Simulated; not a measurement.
# Cr2B (I4/mcm): the equilibrium volume, part 2 of 4

Aim: the volume at which the pressure of Cr2B (I4/mcm) vanishes.

DFT r²SCAN, scalar-relativistic, plane waves, PAW (the target; the first runs use scalar-relativistic PBE). The steps go on from the part before.

## 3. First run at r²SCAN

input.yaml

```yaml
crystal:
  lattice:
    - [-2.5655340915, 2.5655340915, 2.1384028234]
    - [2.5655340915, -2.5655340915, 2.1384028234]
    - [2.5655340915, 2.5655340915, -2.1384028234]
  atoms:
    - { symbol: Cr, position: [0.6660139829, 0.1660139829, 0.8320279657], spin: 2.0 }
    - { symbol: Cr, position: [0.1660139829, 0.3339860171, 0.5], spin: 2.0 }
    - { symbol: Cr, position: [0.3339860171, 0.8339860171, 0.1679720343], spin: 2.0 }
    - { symbol: Cr, position: [0.8339860171, 0.6660139829, 0.5], spin: 2.0 }
    - { symbol: B, position: [0.25, 0.25, 0.0] }
    - { symbol: B, position: [0.75, 0.75, 0.0] }
basis:
  ecutwfc: 500
  ecutrho_ratio: 4
kpoints:
  mp_grid: { grid: [8, 8, 8] }
hamiltonian:
  xc: r2scan
scf:
  occupations: { method: gaussian, width: 0.05 }
output:
  forces: true
  stress: true
  eigenvalues: true
  populations: true
magnetization:
  spin_polarized: true
relax:
  f_tol: 0.02
  max_steps: 40
  cell: { stress_tol: 0.2, fix: [volume] }
```

Launch:

```bash
$ dft run input.yaml --threads 4 --pin off --max-ram 7168MiB --backend cpu --events-out ev --progress --plain --runs-dir out
```

What it wrote:

```text
Warning: RAYON_NUM_THREADS=4 ignored (pool sized by the plan → 4); use --threads N
Engine: dft, aarch64-unknown-linux-gnu
Pseudopotentials: kind: paw
Pseudopotential: Cr, paw, valence charge 14, recommended cutoff 500 eV (meta_gga), Cr.paw
Pseudopotential: B, paw, valence charge 3, recommended cutoff 500 eV (meta_gga), B.paw
Functional definition: r2SCAN
  parameter k0 = 0.174
  parameter k1 = 0.065
  parameter a1 = 4.9479
  exchange = r2scan_x(k0 = k0, k1 = k1, a1 = a1)
  correlation = r2scan_c
Crystal: 6 atoms, lattice volume = 56.300 Å³
Basis set: ecut = 500 eV, 1439 PW (Γ), exchange–correlation on 128×128×128 points (64 copies of the dense FFT grid, shifted against one another)
Bands: 42, of which v1, the nominal top of the filled ones, is band 31 counted from 1 (30 counted from 0)
Symmetry: 16 space group operations
Space group: I4/mcm (ITA 140), of the structure as read, at distance tolerance 3.8e-5 Å
Magnetic group: BNS 140.541 (UNI 1201), of the structure as read, at distance tolerance 3.8e-5 Å
k-points: 59 of 512
Non-local potential: Cr, projectors of the file, l = 0: 3, l = 1: 2, l = 2: 3, l = 3: 1
Non-local potential: B, projectors of the file, l = 0: 2, l = 1: 2, l = 2: 1
PAW form: soft (Blöchl's): semilocal exchange-correlation on the pseudo side does not see the compensation charge
PAW frozen core: Cr, regenerated for the run's functional (the file was generated under x = pbe(κ = 0.804, μ = 0.2195149727645171), c = pbe(β = 0.06672455060314922))
PAW frozen core: B, regenerated for the run's functional (the file was generated under x = pbe(κ = 0.804, μ = 0.2195149727645171), c = pbe(β = 0.06672455060314922))
PAW one-centre angular grid: Cr, 590 points (default); XC on 160 Gauss nodes
PAW one-centre angular grid: B, 302 points (default); XC on 160 Gauss nodes
Initial density: superposition of atomic densities (chi_scale 0.1, normalization cell)
Starting moments: Σ|m| = 8 μB on 4 of 6 sites
Initial wavefunctions: pseudopotential atomic-orbital guess
Functional: x = r2scan, c = r2scan; τ floored in thin density (d = 2e-4 eV/Å³)
SCF iter   1: F=—  HF=-13855.823789 eV  |F-HF|=—  |Δ(HF+E_count)|=         —  Δρ=1.84e-1 (↑1.84e-1 ↓9.65e-2)  dr2=4.38e1  dr2_τ=3.82e-1  dr2_m=1.78e0  M=4.328 μB ∫|m|=4.732 μB  β_m=0.65  ethr=3.10e-3  ⟨swp⟩=6.1  Hψ=16879  notcnv=0
Mixer restart at iter 1: flushing history
preconditioner: auto → Kerker (q_TF=auto, 2.773 Å⁻¹)  [metal: Δε(μ)=0.034 eV  Ē_g=7.533 eV  σ=0.050 eV  W_gap=0.35  n_scr=16 (ndim 8)  ℏωp=27.1 eV  f_vac=0.000  D(μ)=3.14/eV (n_scr^D=34)]
spin=Collinear: Kerker preconditioning applied to the charge; magnetization (m = ρ↑ − ρ↓) channel mixes plain (no charge-response kernel on spin).
SCF iter   2: F=—  HF=-13846.931441 eV  |F-HF|=—  |Δ(HF+E_count)|=    8.89e0  Δρ=8.03e-2 (↑8.03e-2 ↓6.02e-2)  dr2=1.27e1  dr2_τ=6.12e-2  dr2_m=1.72e-1  M=4.094 μB ∫|m|=4.649 μB  β_m=1.00  ethr=3.10e-3  ⟨swp⟩=3.0  Hψ=11374  notcnv=0  defer=293  κ⁻¹=1.0e0(r=1)
SCF iter   3: F=—  HF=-13844.080451 eV  |F-HF|=—  |Δ(HF+E_count)|=    2.85e0  Δρ=2.30e-2 (↑2.11e-2 ↓2.30e-2)  dr2=4.08e-1  dr2_τ=2.34e-2  dr2_m=2.55e-2  M=3.546 μB ∫|m|=4.252 μB  β_m=1.00  ethr=3.10e-3  ⟨swp⟩=3.0  Hψ=11082  notcnv=0  defer=270  κ⁻¹=2.8e-2(r=2)
SCF iter   4: F=—  HF=-13844.319238 eV  |F-HF|=—  |Δ(HF+E_count)|=   2.39e-1  Δρ=1.70e-2 (↑1.46e-2 ↓1.70e-2)  dr2=1.79e-1  dr2_τ=1.06e-2  dr2_m=1.74e-2  M=3.290 μB ∫|m|=3.932 μB  β_m=1.00  ethr=6.58e-4  ⟨swp⟩=2.5  Hψ=8054  notcnv=0  defer=268  κ⁻¹=1.9e-3(r=3)
SCF iter   5: F=—  HF=-13845.740102 eV  |F-HF|=—  |Δ(HF+E_count)|=         —  Δρ=5.13e-2 (↑5.13e-2 ↓4.72e-2)  dr2=5.63e-2  dr2_τ=3.99e-2  dr2_m=1.23e0  M=0.671 μB ∫|m|=1.217 μB  β_m=1.00  ethr=2.88e-4  ⟨swp⟩=2.7  Hψ=9951  notcnv=0  defer=268
Mixer restart at iter 5: flushing history
SCF iter   6: F=—  HF=-13845.242516 eV  |F-HF|=—  |Δ(HF+E_count)|=   4.98e-1  Δρ=1.51e-2 (↑2.42e-3 ↓1.51e-2)  dr2=1.10e-1  dr2_τ=1.74e-3  dr2_m=3.15e-2  M=0.565 μB ∫|m|=0.806 μB  β_m=1.00  ethr=8.06e-5  ⟨swp⟩=2.5  Hψ=10693  notcnv=0  defer=255
SCF iter   7: F=—  HF=-13845.248471 eV  |F-HF|=—  |Δ(HF+E_count)|=   5.96e-3  Δρ=8.43e-3 (↑2.69e-3 ↓8.43e-3)  dr2=3.24e-2  dr2_τ=8.11e-4  dr2_m=1.34e-2  M=0.402 μB ∫|m|=0.552 μB  β_m=0.62  ethr=8.06e-5  ⟨swp⟩=2.6  Hψ=9095  notcnv=0  defer=238  κ⁻¹=1.0e0(r=1)
SCF iter   8: F=—  HF=-13845.249933 eV  |F-HF|=—  |Δ(HF+E_count)|=   1.46e-3  Δρ=2.86e-3 (↑2.86e-3 ↓2.66e-3)  dr2=4.35e-3  dr2_τ=7.69e-5  dr2_m=3.03e-3  M=0.175 μB ∫|m|=0.241 μB  β_m=0.54  ethr=5.22e-5  ⟨swp⟩=2.0  Hψ=7738  notcnv=0  defer=239  κ⁻¹=1.8e-2(r=2)
SCF iter   9: F=—  HF=-13845.251637 eV  |F-HF|=—  |Δ(HF+E_count)|=   1.70e-3  Δρ=1.26e-3 (↑1.26e-3 ↓7.28e-4)  dr2=9.70e-4  dr2_τ=1.71e-5  dr2_m=2.59e-4  M=0.065 μB ∫|m|=0.109 μB  β_m=0.30  ethr=7.02e-6  ⟨swp⟩=2.5  Hψ=8204  notcnv=0  defer=239  κ⁻¹=8.8e-3(r=3)
SCF iter  10: F=—  HF=-13845.253923 eV  |F-HF|=—  |Δ(HF+E_count)|=   2.29e-3  Δρ=6.46e-4 (↑6.46e-4 ↓5.38e-4)  dr2=1.17e-4  dr2_τ=1.06e-5  dr2_m=1.41e-4  M=0.024 μB ∫|m|=0.059 μB  β_m=0.30  ethr=1.56e-6  ⟨swp⟩=2.0  Hψ=9149  notcnv=0  defer=239  κ⁻¹=4.3e-4(r=4)
SCF iter  11: F=—  HF=-13845.255304 eV  |F-HF|=—  |Δ(HF+E_count)|=   1.38e-3  Δρ=4.77e-4 (↑4.77e-4 ↓3.74e-4)  dr2=2.58e-5  dr2_τ=6.07e-6  dr2_m=8.71e-5  M=0.024 μB ∫|m|=0.043 μB  β_m=0.30  ethr=1.89e-7  ⟨swp⟩=2.0  Hψ=8659  notcnv=0  defer=239  κ⁻¹=9.0e-5(r=5)
SCF iter  12: F=—  HF=-13845.255369 eV  |F-HF|=—  |Δ(HF+E_count)|=   6.48e-5  Δρ=3.98e-4 (↑3.98e-4 ↓3.41e-4)  dr2=1.65e-5  dr2_τ=4.17e-6  dr2_m=6.64e-5  M=0.021 μB ∫|m|=0.037 μB  β_m=1.00  ethr=4.16e-8  ⟨swp⟩=3.0  Hψ=9045  notcnv=0  defer=239  κ⁻¹=3.8e-5(r=6)
SCF iter  13: F=—  HF=-13845.255517 eV  |F-HF|=—  |Δ(HF+E_count)|=   1.48e-4  Δρ=6.13e-5 (↑5.94e-5 ↓6.13e-5)  dr2=5.40e-7  dr2_τ=5.59e-8  dr2_m=1.78e-6  M=0.006 μB ∫|m|=0.012 μB  β_m=1.00  ethr=2.67e-8  ⟨swp⟩=2.6  Hψ=8962  notcnv=0  defer=239  κ⁻¹=2.0e-6(r=7)
SCF iter  14: F=—  HF=-13845.255522 eV  |F-HF|=—  |Δ(HF+E_count)|=   5.23e-6  Δρ=3.81e-5 (↑3.41e-5 ↓3.81e-5)  dr2=7.30e-8  dr2_τ=1.98e-8  dr2_m=6.45e-7  M=0.004 μB ∫|m|=0.008 μB  β_m=1.00  ethr=8.71e-10  ⟨swp⟩=2.6  Hψ=8890  notcnv=0  defer=239  κ⁻¹=1.3e-6(r=8)
SCF iter  15: F=—  HF=-13845.255525 eV  |F-HF|=—  |Δ(HF+E_count)|=   3.30e-6  Δρ=1.15e-5 (↑1.03e-5 ↓1.15e-5)  dr2=5.28e-8  dr2_τ=4.86e-9  dr2_m=2.93e-8  M=0.002 μB ∫|m|=0.004 μB  β_m=1.00  ethr=1.18e-10  ⟨swp⟩=3.0  Hψ=10250  notcnv=0  defer=239  κ⁻¹=9.1e-7(r=8)
SCF iter  16: F=—  HF=-13845.255530 eV  |F-HF|=—  |Δ(HF+E_count)|=   4.16e-6  Δρ=1.13e-5 (↑1.13e-5 ↓8.95e-6)  dr2=1.49e-8  dr2_τ=1.93e-9  dr2_m=4.29e-8  M=0.001 μB ∫|m|=0.002 μB  β_m=1.00  ethr=8.52e-11  ⟨swp⟩=3.0  Hψ=10027  notcnv=0  defer=239  κ⁻¹=1.2e-6(r=8)
SCF iter  17: F=—  HF=-13845.255531 eV  |F-HF|=—  |Δ(HF+E_count)|=   1.38e-6  Δρ=3.21e-6 (↑2.41e-6 ↓3.21e-6)  dr2=4.85e-9  dr2_τ=1.99e-10  dr2_m=1.23e-9  M=0.000 μB ∫|m|=0.000 μB  β_m=1.00  ethr=2.40e-11  ⟨swp⟩=3.0  Hψ=10343  notcnv=0  defer=239  κ⁻¹=2.7e-6(r=8)
SCF iter  18: F=—  HF=-13845.255531 eV  |F-HF|=—  |Δ(HF+E_count)|=   5.68e-8  Δρ=2.06e-6 (↑2.06e-6 ↓1.29e-6)  dr2=2.70e-9  dr2_τ=7.69e-11  dr2_m=4.05e-10  M=0.000 μB ∫|m|=0.000 μB  β_m=0.30  ethr=7.81e-12  ⟨swp⟩=2.0  Hψ=8408  notcnv=0  defer=239  κ⁻¹=2.0e-6(r=8)
SCF iter  19: F=—  HF=-13845.255531 eV  |F-HF|=—  |Δ(HF+E_count)|=   1.87e-8  Δρ=1.61e-6 (↑1.61e-6 ↓9.79e-7)  dr2=2.69e-9  dr2_τ=3.52e-11  dr2_m=2.45e-10  M=-0.000 μB ∫|m|=0.000 μB  β_m=1.00  ethr=4.35e-12  ⟨swp⟩=7.5  Hψ=18046  notcnv=0  κ⁻¹=2.3e-6(r=8)
SCF iter  20: F=—  HF=-13845.255531 eV  |F-HF|=—  |Δ(HF+E_count)|=   7.73e-9  Δρ=2.47e-6 (↑1.88e-6 ↓2.47e-6)  dr2=2.97e-10  dr2_τ=8.87e-11  dr2_m=2.41e-9  M=0.000 μB ∫|m|=0.000 μB  β_m=1.00  ethr=4.33e-12  ⟨swp⟩=3.0  Hψ=12539  notcnv=0  κ⁻¹=5.4e-7(r=8)
SCF iter  21: F=—  HF=-13845.255531 eV  |F-HF|=—  |Δ(HF+E_count)|=   3.49e-9  Δρ=1.67e-6 (↑1.59e-6 ↓1.67e-6)  dr2=1.41e-11  dr2_τ=4.87e-11  dr2_m=1.36e-9  M=0.000 μB ∫|m|=0.000 μB  β_m=1.00  ethr=1.00e-12  ⟨swp⟩=2.0  Hψ=9096  notcnv=0  κ⁻¹=3.8e-6(r=8)
SCF iter  22: F=—  HF=-13845.255531 eV  |F-HF|=—  |Δ(HF+E_count)|=   3.96e-9  Δρ=7.60e-7 (↑7.60e-7 ↓7.59e-7)  dr2=3.01e-12  dr2_τ=1.07e-11  dr2_m=2.96e-10  M=0.000 μB ∫|m|=0.000 μB  β_m=0.37  ethr=1.00e-12  ⟨swp⟩=2.0  Hψ=9103  notcnv=0  κ⁻¹=1.3e-6(r=8)
SCF iter  23: F=-13845.255531 eV  HF=-13845.255531 eV  |F-HF|=1.56e-10  |Δ(HF+E_count)|=  8.11e-10  Δρ=3.12e-7 (↑3.12e-7 ↓2.31e-7)  dr2=6.00e-12  dr2_τ=1.25e-12  dr2_m=3.73e-11  M=0.000 μB ∫|m|=0.000 μB  ethr=1.00e-12  ⟨swp⟩=2.0  Hψ=9051  notcnv=0
WARN: the starting moments were not kept: the SCF closed with an absolute magnetisation of 1.5e-5 μB, where they sum to 8 μB in size (4 sites). That is at most 0.1 of that sum. Measured as dr2_m measures the in/out step, that magnetisation stands 6.9e-11 eV from none, at or under the dr2_threshold of 1.0e-7 eV: it is no larger than a step whose dr2_m would equal this threshold. The system may hold no moment; this SCF shows only that its start led to no more than that. To try another start: raise the starting moments (crystal.atoms[].spin, magnetization.per_species, magnetization.initial_magnetization, or on a non-collinear deck that types none of these the spinor_matrix: blocks that start its atoms; where the total moment is fixed, keep their sum and leave initial_magnetization as it is; typed ones take the place of any that the run laid by itself, positive ones on a crystal's lanthanoids without a Hubbard term where scf.initial_density.shell_occupations: [] is typed) or, if the notice of its spin-set hold's release reads "site moments contracting" or "site moments show no strong build", lengthen the hold (scf.mixing.spin_hold: { on: { confirm: 4 } }). Each may lead to a state that holds a moment. A second SCF, from the converged charge density, with the starting moments and any scf.initial_density.shell_occupations laid on it anew, would have followed, and was not run: the deck does not ask for one (magnetization.retry_lost_moments is false, the default). To let it run, set magnetization.retry_lost_moments: true and run the deck again, where that key's refused combinations let it; where memory then withholds it, that run's warning says so.
SCF 1 converged in 23 iterations: F = -13845.255531 eV  dr2 = 6.00e-12
relax step   1: F+E_penalty+E_count = -13845.25553090 eV  Δ(F+E_penalty+E_count) = +0.000e0 eV  max|allowed force component| = 8.893e-3 eV/Å  Δτ_max = 0.0000 Å  P = -4.967 GPa  Ω = 56.300 Å³  fix = [volume]  reactions: volume -4.967 GPa  (23 SCF iters, dr2 threshold 1.00e-7 eV, accepted)
[... 15 lines left out ...]
relax step   2: F+E_penalty+E_count = -13845.25566304 eV  Δ(F+E_penalty+E_count) = -1.321e-4 eV  max|allowed force component| = 8.250e-3 eV/Å  Δτ_max = 0.0001 Å  P = -4.967 GPa  Ω = 56.300 Å³  energy of the carried Pulay correction = -1.135e-7 eV  fix = [volume]  reactions: volume -4.967 GPa  (7 SCF iters, dr2 threshold 4.41e-7 eV, accepted)
[... 15 lines left out ...]
relax step   3: F+E_penalty+E_count = -13845.25565813 eV  Δ(F+E_penalty+E_count) = +4.907e-6 eV  max|allowed force component| = 8.239e-3 eV/Å  Δτ_max = 0.0000 Å  P = -4.967 GPa  Ω = 56.300 Å³  fix = [volume]  reactions: volume -4.967 GPa  stress off target by 1.76e-1 GPa on what of the cell is left free  SCF on the basis re-selected at this cell (its energy is not comparable with the rows above)  (9 SCF iters)
basis re-selected at this cell: Δ(F+E_penalty+E_count) = +4.907e-6 eV, ΔP = -0.000 GPa vs the last step (what re-selecting the basis moved, of the pressure what is left beyond the Pulay correction that the steps carried, after the strain that the cell walked since its last selection, with what the two solves' SCF thresholds leave and, on support functions, any second-order correction that the steps lacked; it is no measure of the basis error at this ecutwfc). This SCF's stress stands 1.76e-1 GPa from its target on what of the cell is left free (relax.cell.stress_tol is 2.00e-1 GPa) and its largest allowed force component is 8.24e-3 eV/Å (relax.f_tol is 2.00e-2 eV/Å): within both
SCF converged after 9 iterations
Stability not checked: this state was not tested for a lower state beside it, because the mixer in use, unlike msr1, does not test its closes by its own steps (another_mixer; see scf.mixing.algorithm and scf.lower_state_search)
Magnetization: 0.0000 μB (31.0000 up, 31.0000 down)
Absolute magnetization: 0.0000 μB (∫|ρ↑−ρ↓|, with the PAW one-centre terms)
Spin contamination: 0.0000 ħ² per cell (⟨S²⟩ above its minimum at these occupations)
Per-site moments (μB) at R_I (Å): [(3.3468561398834336e-7, 0.9043592263331187), (3.346856140295103e-7, 0.9043592263331189), (3.346856139919149e-7, 0.9043592263331187), (3.3468561400370303e-7, 0.9043592263331187), (-8.582278759330342e-8, 0.8813802189161887), (-8.582278750850794e-8, 0.8813802189161887)]
Free energy (F): -13845.255658 eV
Harris-Foulkes:  -13845.255658 eV  (|F-HF|=1.46e-11)
Internal energy: -13845.251354 eV  (E = F + TS)
E sigma→0 (E₀):  -13845.253506 eV
Entropy (-TS):   -0.004304 eV (-0.717 meV/atom)
Fermi energy:    18.517864 eV
--- Per-component energies (eV) ---
  E_band       = -629.213753
  E_kinetic    = 1473.032593
  E_local      = -5030.806679  (includes V_loc(G=0)·N_el)
  E_nonlocal   = 332.938300
  E_hartree    = 2209.190764
  E_xc         = -617.601662
  E_vxc        = -889.823724  (∫ρ·V_xc dr)
  E_paw        = -4966.055871  (= ΣΔE_a)
  E_vpaw       = -987.522931  (= ΣTr[D̂ρ^β])
  E_aug_tail   = 0.000949  (compensation charges beyond the density's cutoff)
  E_vtau       = 54.586549  (kinetic-family band-sum trace: ∫τ·v_τ [+ j·A + Jᵃ·Aᵃ] dr)
  E_ewald      = -7244.823555
  E_core_change = -1.126194  (= ΣΔE_core)
  E_smearing   = -0.004304  (= −TS)
  E_closure    = -0.000000  (closes the sum)
  Σ components = -13845.255658   (vs F -13845.255658, Δ=0.00e0)
--- Forces (eV/Å), atoms counted from 1 ---
  atom   1  Cr     0.00823866     0.00823866     0.00000000
  atom   2  Cr    -0.00823866     0.00823866     0.00000000
  atom   3  Cr    -0.00823866    -0.00823866     0.00000000
  atom   4  Cr     0.00823866    -0.00823866     0.00000000
  atom   5  B     -0.00000000     0.00000000     0.00000000
  atom   6  B     -0.00000000     0.00000000     0.00000000
  max |Σ_I F_I| component: 9.71e-17 eV/Å
--- Stress (GPa, compression-positive) ---
       -4.878736      -0.000000      -0.000000
       -0.000000      -4.878736      -0.000000
        0.000000      -0.000000      -5.142465
  P = ⅓ Tr σ = -4.9666 GPa (-49.666 kbar)
--- Band table (eV; the first three rows and the last of 118) ---
  k-point 0 ↑: bands = ["-56.1638", "-56.0442", "-55.9504", "-55.9504", "-26.3973", "-26.3892", "-26.3892", "-26.3638", "-26.3638", "-26.2678", "-26.2643", "-26.1135", "-26.0593", "-25.8254", "-25.7823", "-25.7823", "6.1872", "11.8581", "13.8150", "14.0607", "14.5098", "14.5098", "15.3935", "15.6622", "15.6622", "15.7818", "15.7818", "16.3539", "17.7407", "18.1410", "18.3590", "18.8503", "18.8503", "19.3473", "19.8106", "19.8106", "20.5036", "21.6743", "22.3835", "22.3835", "23.5279", "23.5279"]
[... 3 lines left out ...]
--- Relaxed structure (2 steps of the walk, 2 accepted, 1 SCFs on fresh bases) ---
  F+E_penalty+E_count = -13845.25565813 eV   max|allowed force component| = 8.239e-3 eV/Å   (the final SCF, on the basis selected at the relaxed cell)
  cell:  # Å, volume = 56.2996 Å³
    - [-2.5665685984128355, 2.5665685984128355, 2.1366793185847004]
    - [2.5665685984128355, -2.5665685984128355, 2.1366793185847004]
    - [2.5665685984128355, 2.5665685984128355, -2.1366793185847004]
  atoms:
    - { symbol: Cr, position: [0.6660303771491524, 0.16603037714915228, 0.8320607542983046] }
    - { symbol: Cr, position: [0.16603037714915228, 0.3339696228508478, 0.5000000000000001] }
    - { symbol: Cr, position: [0.33396962285084775, 0.8339696228508477, 0.16793924570169552] }
    - { symbol: Cr, position: [0.8339696228508477, 0.6660303771491523, 0.5000000000000001] }
    - { symbol: B, position: [0.25, 0.25, 8.80422728933934e-22] }
    - { symbol: B, position: [0.7500000000000001, 0.7500000000000001, 8.804227289339334e-22] }
--- Löwdin populations: 6 sites ---
  site symbol       q [e]    m [muB]
     0     Cr     13.5846     0.0000
     1     Cr     13.5846     0.0000
     2     Cr     13.5846     0.0000
     3     Cr     13.5846     0.0000
     4      B      3.6689    -0.0000
     5      B      3.6689    -0.0000
  spilling = 0.005223 (of n_electrons = 62.000000)
```

Wall time 79 s (4 threads of Arm Neoverse N1, shared host); peak memory 0.73 GiB.

How the relaxation went:

```csv
step,energy from step 1 (meV/atom),largest force component (eV/Å),pressure (GPa),volume (Å³/atom)
1,0.0,0.009,-4.97,9.383
2,0.0,0.008,-4.97,9.383
3,0.0,0.008,-4.97,9.383
```

Step 1 is the start. Step 3 repeats the geometry before it on a plane-wave basis chosen anew for the final cell, which leaves the energy as it was. The run keeps the 16 symmetry operations that it found, so it can't reach a distortion that breaks them.

In short: volume 9.383 Å³/atom, pressure -4.97 GPa, a metal on this mesh, no moment left.

[end of part 2 of 4]
